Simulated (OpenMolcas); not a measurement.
# Ag⁵⁺ among point charges: CASSCF and CASPT2 levels and susceptibility, part 2 of 2

How does a field of 6 point charges split the states of Ag⁵⁺, and what χT follows?

OpenMolcas 26.06; ANO-RCC-VDZP, DKH2, active space 6 electrons in 5 orbitals (4d), orbitals: per spin and parity. Surroundings: 6 point charges of -1.7 e arranged as a trigonal antiprism (D3d), 2.15 Å from the ion, with a polar angle of 71.2° against the regular 54.74°. Earlier steps stand in the parts before.

### Step 7. CASPT2: IPEA 0.25, imaginary shift 0.1 (closed shells correlated: 4s 4p)

a.inp reads:

```
>>> COPY JOB001 $Project.JobIph
&CASPT2
Multistate=5 1 2 3 4 5
NoMult
Frozen=8 6
IPEA=0.25
Imaginary=0.1
MaxIter=60
WThr=0.0 0.3 0.05
PrWF=0.5
NoMix
>>> COPY JOB002 $Project.JobIph
&CASPT2
Multistate=45 1 2 3 4 5 6 7 8 9 10 11 12 13 14 15 16 17 18 19 20 21 22
23 24 25 26 27 28 29 30 31 32 33 34 35 36 37 38 39 40 41 42 43 44 45
NoMult
Frozen=8 6
IPEA=0.25
Imaginary=0.1
MaxIter=60
WThr=0.0 0.3 0.05
PrWF=0.5
NoMix
>>> COPY JOB003 $Project.JobIph
&CASPT2
Multistate=50 1 2 3 4 5 6 7 8 9 10 11 12 13 14 15 16 17 18 19 20 21 22
23 24 25 26 27 28 29 30 31 32 33 34 35 36 37 38 39 40 41 42 43 44 45 46
47 48 49 50
NoMult
Frozen=8 6
IPEA=0.25
Imaginary=0.1
MaxIter=60
WThr=0.0 0.3 0.05
PrWF=0.5
NoMix
```

Log:

```text
Orbital specifications:
      -----------------------

      Symmetry species                           1   2
                                                ag  au
      Frozen orbitals                            8   6
      Inactive orbitals                          1   3
      Active orbitals                            5   0
      Secondary orbitals                         7  13
      Deleted orbitals                           0   0
      Number of basis functions                 21  22
Type of calculation                        SS-CASPT2
      Fock operator                              state-specific
      IPEA shift                                 0.25
      Real shift                                 0.00
      Imaginary shift                            0.10
      The input orbitals will be transformed to quasi-canonical
Reference energy:       -5318.0434156454
      E2 (Non-variational):      -0.2115294425
      Shift correction:          -0.0000615190
      E2 (Variational):          -0.2115909615
      Total energy:           -5318.2550066068
      Residual norm:              0.0000000325
      Reference weight:           0.96620
      Contributions to the CASPT2 correlation energy
      Active & Virtual Only:         -0.0594732655
      One Inactive Excited:          -0.1049598770
      Two Inactive Excited:          -0.0470962999
Reference energy:       -5318.0308424601
      E2 (Non-variational):      -0.2116466044
      Shift correction:          -0.0000619100
      E2 (Variational):          -0.2117085143
      Total energy:           -5318.2425509744
      Residual norm:              0.0000000454
      Reference weight:           0.96611
      Contributions to the CASPT2 correlation energy
      Active & Virtual Only:         -0.0592735223
      One Inactive Excited:          -0.1051419442
      Two Inactive Excited:          -0.0472311378
::    CASPT2 Root  1     Total energy:  -5318.25500661
::    CASPT2 Root  2     Total energy:  -5318.24255097
::    CASPT2 Root  3     Total energy:  -5318.24246761
::    CASPT2 Root  4     Total energy:  -5318.20413446
::    CASPT2 Root  5     Total energy:  -5318.20421028
Orbital specifications:
      -----------------------

      Symmetry species                           1   2
                                                ag  au
      Frozen orbitals                            8   6
      Inactive orbitals                          1   3
      Active orbitals                            5   0
      Secondary orbitals                         7  13
      Deleted orbitals                           0   0
      Number of basis functions                 21  22
Type of calculation                        SS-CASPT2
      Fock operator                              state-specific
      IPEA shift                                 0.25
      Real shift                                 0.00
      Imaginary shift                            0.10
      The input orbitals will be transformed to quasi-canonical
Reference energy:       -5317.9362252901
      E2 (Non-variational):      -0.2168295420
      Shift correction:          -0.0000628702
      E2 (Variational):          -0.2168924123
      Total energy:           -5318.1531177024
      Residual norm:              0.0000005532
      Reference weight:           0.96537
      Contributions to the CASPT2 correlation energy
      Active & Virtual Only:         -0.0594384219
      One Inactive Excited:          -0.1113045927
      Two Inactive Excited:          -0.0460865274
Reference energy:       -5317.9337995892
      E2 (Non-variational):      -0.2154702547
      Shift correction:          -0.0000622850
      E2 (Variational):          -0.2155325397
      Total energy:           -5318.1493321290
      Residual norm:              0.0000005963
      Reference weight:           0.96561
      Contributions to the CASPT2 correlation energy
      Active & Virtual Only:         -0.0584888879
      One Inactive Excited:          -0.1124609940
      Two Inactive Excited:          -0.0445203728
::    CASPT2 Root  1     Total energy:  -5318.15311770
::    CASPT2 Root  2     Total energy:  -5318.14933213
::    CASPT2 Root  3     Total energy:  -5318.14934756
::    CASPT2 Root  4     Total energy:  -5318.14862891
::    CASPT2 Root  5     Total energy:  -5318.14863411
::    CASPT2 Root  6     Total energy:  -5318.14899526
::    CASPT2 Root  7     Total energy:  -5318.14141466
::    CASPT2 Root  8     Total energy:  -5318.14140023
::    CASPT2 Root  9     Total energy:  -5318.13797150
::    CASPT2 Root 10     Total energy:  -5318.13792198
::    CASPT2 Root 11     Total energy:  -5318.13787791
::    CASPT2 Root 12     Total energy:  -5318.13780979
::    CASPT2 Root 13     Total energy:  -5318.13548101
::    CASPT2 Root 14     Total energy:  -5318.13158227
::    CASPT2 Root 15     Total energy:  -5318.13146106
::    CASPT2 Root 16     Total energy:  -5318.13101800
::    CASPT2 Root 17     Total energy:  -5318.12627579
::    CASPT2 Root 18     Total energy:  -5318.12587804
::    CASPT2 Root 19     Total energy:  -5318.12587969
::    CASPT2 Root 20     Total energy:  -5318.12179078
::    CASPT2 Root 21     Total energy:  -5318.12149991
::    CASPT2 Root 22     Total energy:  -5318.11453269
::    CASPT2 Root 23     Total energy:  -5318.10433568
::    CASPT2 Root 24     Total energy:  -5318.10433750
::    CASPT2 Root 25     Total energy:  -5318.09420289
::    CASPT2 Root 26     Total energy:  -5318.09421151
::    CASPT2 Root 27     Total energy:  -5318.09208539
::    CASPT2 Root 28     Total energy:  -5318.09206047
::    CASPT2 Root 29     Total energy:  -5318.09028016
::    CASPT2 Root 30     Total energy:  -5318.09029625
Orbital specifications:
      -----------------------

      Symmetry species                           1   2
                                                ag  au
      Frozen orbitals                            8   6
      Inactive orbitals                          1   3
      Active orbitals                            5   0
      Secondary orbitals                         7  13
      Deleted orbitals                           0   0
      Number of basis functions                 21  22
Type of calculation                        SS-CASPT2
      Fock operator                              state-specific
      IPEA shift                                 0.25
      Real shift                                 0.00
      Imaginary shift                            0.10
      The input orbitals will be transformed to quasi-canonical
Reference energy:       -5317.8919295247
      E2 (Non-variational):      -0.2154426771
      Shift correction:          -0.0000620117
      E2 (Variational):          -0.2155046888
      Total energy:           -5318.1074342136
      Residual norm:              0.0000003706
      Reference weight:           0.96572
      Contributions to the CASPT2 correlation energy
      Active & Virtual Only:         -0.0573470489
      One Inactive Excited:          -0.1158165402
      Two Inactive Excited:          -0.0422790880
Reference energy:       -5317.8905994613
      E2 (Non-variational):      -0.2162868739
      Shift correction:          -0.0000630750
      E2 (Variational):          -0.2163499489
      Total energy:           -5318.1069494103
      Residual norm:              0.0000003968
      Reference weight:           0.96532
      Contributions to the CASPT2 correlation energy
      Active & Virtual Only:         -0.0569790640
      One Inactive Excited:          -0.1186136500
      Two Inactive Excited:          -0.0406941600
::    CASPT2 Root  1     Total energy:  -5318.10743421
::    CASPT2 Root  2     Total energy:  -5318.10694941
::    CASPT2 Root  3     Total energy:  -5318.10118698
::    CASPT2 Root  4     Total energy:  -5318.09644240
::    CASPT2 Root  5     Total energy:  -5318.09625307
::    CASPT2 Root  6     Total energy:  -5318.09378579
::    CASPT2 Root  7     Total energy:  -5318.09395670
::    CASPT2 Root  8     Total energy:  -5318.08857410
::    CASPT2 Root  9     Total energy:  -5318.08857349
::    CASPT2 Root 10     Total energy:  -5318.08218178
::    CASPT2 Root 11     Total energy:  -5318.08193478
::    CASPT2 Root 12     Total energy:  -5318.08244210
::    CASPT2 Root 13     Total energy:  -5318.08124751
::    CASPT2 Root 14     Total energy:  -5318.07688751
::    CASPT2 Root 15     Total energy:  -5318.07449724
::    CASPT2 Root 16     Total energy:  -5318.07066241
::    CASPT2 Root 17     Total energy:  -5318.07042021
::    CASPT2 Root 18     Total energy:  -5318.06695512
::    CASPT2 Root 19     Total energy:  -5318.06681569
::    CASPT2 Root 20     Total energy:  -5318.06747490
::    CASPT2 Root 21     Total energy:  -5318.06738116
::    CASPT2 Root 22     Total energy:  -5318.06727481
::    CASPT2 Root 23     Total energy:  -5318.07059540
::    CASPT2 Root 24     Total energy:  -5318.07065140
::    CASPT2 Root 25     Total energy:  -5318.06490028
::    CASPT2 Root 26     Total energy:  -5318.04888774
::    CASPT2 Root 27     Total energy:  -5318.04944322
::    CASPT2 Root 28     Total energy:  -5318.04843651
::    CASPT2 Root 29     Total energy:  -5318.04845684
::    CASPT2 Root 30     Total energy:  -5318.02202457
```

Time for this run: 6.2 s (1 thread of Arm Neoverse V1, shared host).

SS-CASPT2: lowest energy less the reference's lowest, -0.2116 hartree; reference weights 0.959 to 0.966.

States without spin-orbit coupling:

| state | degeneracy | E (cm-1) | free-ion L (%) |
| --- | --- | --- | --- |
| 5A1 | 1 | 0 | D (100) |
| 5E | 2 | 2743 | D (100) |
| 5E | 2 | 11157 | D (100) |
| 3A2 | 1 | 22362 | H (60) |
| 3E | 2 | 23191 | H (73) |
| 3A1 | 1 | 23267 | H (68) |
| 3E | 2 | 23347 | H (70) |
| 3E | 2 | 24932 | H (69) |
| 3E | 2 | 25692 | H (57) |
| 3E | 2 | 25714 | F (36) |
| 3A2 | 1 | 26233 | F (40) |
| 3E | 2 | 27102 | H (40) |
| 3A2 | 1 | 27212 | H (58) |
| 3A1 | 1 | 28253 | G (67) |
| 3E | 2 | 28340 | P (56) |
| 3A1 | 1 | 29237 | F (75) |
| 3A2 | 1 | 29301 | F (76) |
| 3A2 | 1 | 30830 | F (46) |
| 1A1 | 1 | 32388 | I (83) |
| 1A2 | 1 | 32495 | I (94) |
| 3E | 2 | 33068 | F (37) |
| 1A1 | 1 | 33760 | G (53) |
| 1E | 2 | 34822 | I (63) |
| 3E | 2 | 35291 | G (53) |

With spin-orbit coupling:

```json
{"E (cm-1)": "0", "Degeneracy": "1", "Label": "A1", "2S+1": "5", "g": ""}
{"E (cm-1)": "180", "Degeneracy": "2", "Label": "E", "2S+1": "5", "g": "0.00 0.00 3.71"}
{"E (cm-1)": "770", "Degeneracy": "2", "Label": "E", "2S+1": "5", "g": "0.00 0.00 7.43"}
{"E (cm-1)": "2900", "Degeneracy": "1", "Label": "A2", "2S+1": "5", "g": ""}
{"E (cm-1)": "2900", "Degeneracy": "1", "Label": "A1", "2S+1": "5", "g": ""}
{"E (cm-1)": "4110", "Degeneracy": "2", "Label": "E", "2S+1": "5", "g": "0.00 0.00 6.35"}
{"E (cm-1)": "4650", "Degeneracy": "2", "Label": "E", "2S+1": "5", "g": "0.00 0.00 2.77"}
{"E (cm-1)": "4860", "Degeneracy": "1", "Label": "A2", "2S+1": "5", "g": ""}
{"E (cm-1)": "5740", "Degeneracy": "1", "Label": "A1", "2S+1": "5", "g": ""}
{"E (cm-1)": "5800", "Degeneracy": "2", "Label": "E", "2S+1": "5", "g": "0.00 0.00 5.72"}
{"E (cm-1)": "10070", "Degeneracy": "2", "Label": "E", "2S+1": "5", "g": "0.00 0.00 11.45"}
{"E (cm-1)": "11660", "Degeneracy": "1", "Label": "A2", "2S+1": "5", "g": ""}
{"E (cm-1)": "11670", "Degeneracy": "1", "Label": "A1", "2S+1": "5", "g": ""}
{"E (cm-1)": "12800", "Degeneracy": "2", "Label": "E", "2S+1": "5", "g": "0.00 0.00 3.94"}
{"E (cm-1)": "13810", "Degeneracy": "2", "Label": "E", "2S+1": "5", "g": "0.00 0.00 0.04"}
{"E (cm-1)": "14690", "Degeneracy": "1", "Label": "A1", "2S+1": "5", "g": ""}
{"E (cm-1)": "14800", "Degeneracy": "1", "Label": "A2", "2S+1": "5", "g": ""}
{"E (cm-1)": "21690", "Degeneracy": "2", "Label": "E", "2S+1": "3", "g": "0.00 0.00 1.35"}
{"E (cm-1)": "21780", "Degeneracy": "1", "Label": "A1", "2S+1": "3", "g": ""}
{"E (cm-1)": "21970", "Degeneracy": "2", "Label": "E", "2S+1": "3", "g": "0.00 0.00 0.07"}
{"E (cm-1)": "22360", "Degeneracy": "1", "Label": "A1", "2S+1": "3", "g": ""}
{"E (cm-1)": "22710", "Degeneracy": "1", "Label": "A2", "2S+1": "3", "g": ""}
{"E (cm-1)": "23280", "Degeneracy": "2", "Label": "E", "2S+1": "3", "g": "0.00 0.00 7.38"}
{"E (cm-1)": "23810", "Degeneracy": "2", "Label": "E", "2S+1": "3", "g": "0.00 0.00 10.11"}
```

Powder χT (cm³ K/mol): 0.08 at 2 K, 0.20 at 5 K, 0.39 at 10 K, 0.78 at 20 K, 1.93 at 50 K, 3.29 at 100 K, 3.90 at 150 K, 4.19 at 200 K, 4.37 at 250 K, 4.49 at 300 K.

### Step 8. The methods side by side

A. CASSCF
B. SS-CASPT2, IPEA 0.25, imaginary shift 0.1 (closed shells correlated: 4s 4p)

| method | ground state | first state of that spin (cm-1) | first gap with spin-orbit (cm-1) | χT at 300 K |
| --- | --- | --- | --- | --- |
| A | 5A1 | 5E 2759 | 177.5 | 4.50 |
| B | 5A1 | 5E 2743 | 182.9 | 4.49 |

### Step 9. Outcome

What follows sums up all 2 parts.

| quantity | value |
| --- | --- |
| method | SS-CASPT2, IPEA 0.25, imaginary shift 0.1 (closed shells correlated: 4s 4p) |
| spin-free ground state | 5A1, 1-fold in its orbital part |
| first state of the same spin within the active space | 5E at 2740 cm⁻¹ |
| lowest level | 1-fold A1 |
| next level | 182.9 cm⁻¹ |
| χT at 300 K | 4.49 cm³ K/mol |
| effective moment at 300 K | 5.99 μB |

Cost by method:

```
                                              method  time of its own steps  time with the reference
                                           A. CASSCF                   23 s                     23 s
B. SS-CASPT2, IPEA 0.25, imaginary shift 0.1, +4s 4p                  6.2 s                     30 s
```

Times are of one thread on a shared host.

What this shows: The spin-free ground state (5A1) comes to 100 % from free-ion D terms and keeps the highest spin of the shell. χT at 300 K is 4.49, against 3.01 cm³ K/mol for the spin alone, so orbital moment adds to it. An active space of the d shell alone favours high spin; real ions in strong fields can be low spin. CASPT2 does not keep the components of a term degenerate, and the means are used. The field of point charges can differ much from that of real complexes. With metal d orbitals alone active, the gaps between spin states are rough; where two lie within a few thousand cm-1, their order is open. This is an electrostatic model: the charges have no orbitals.
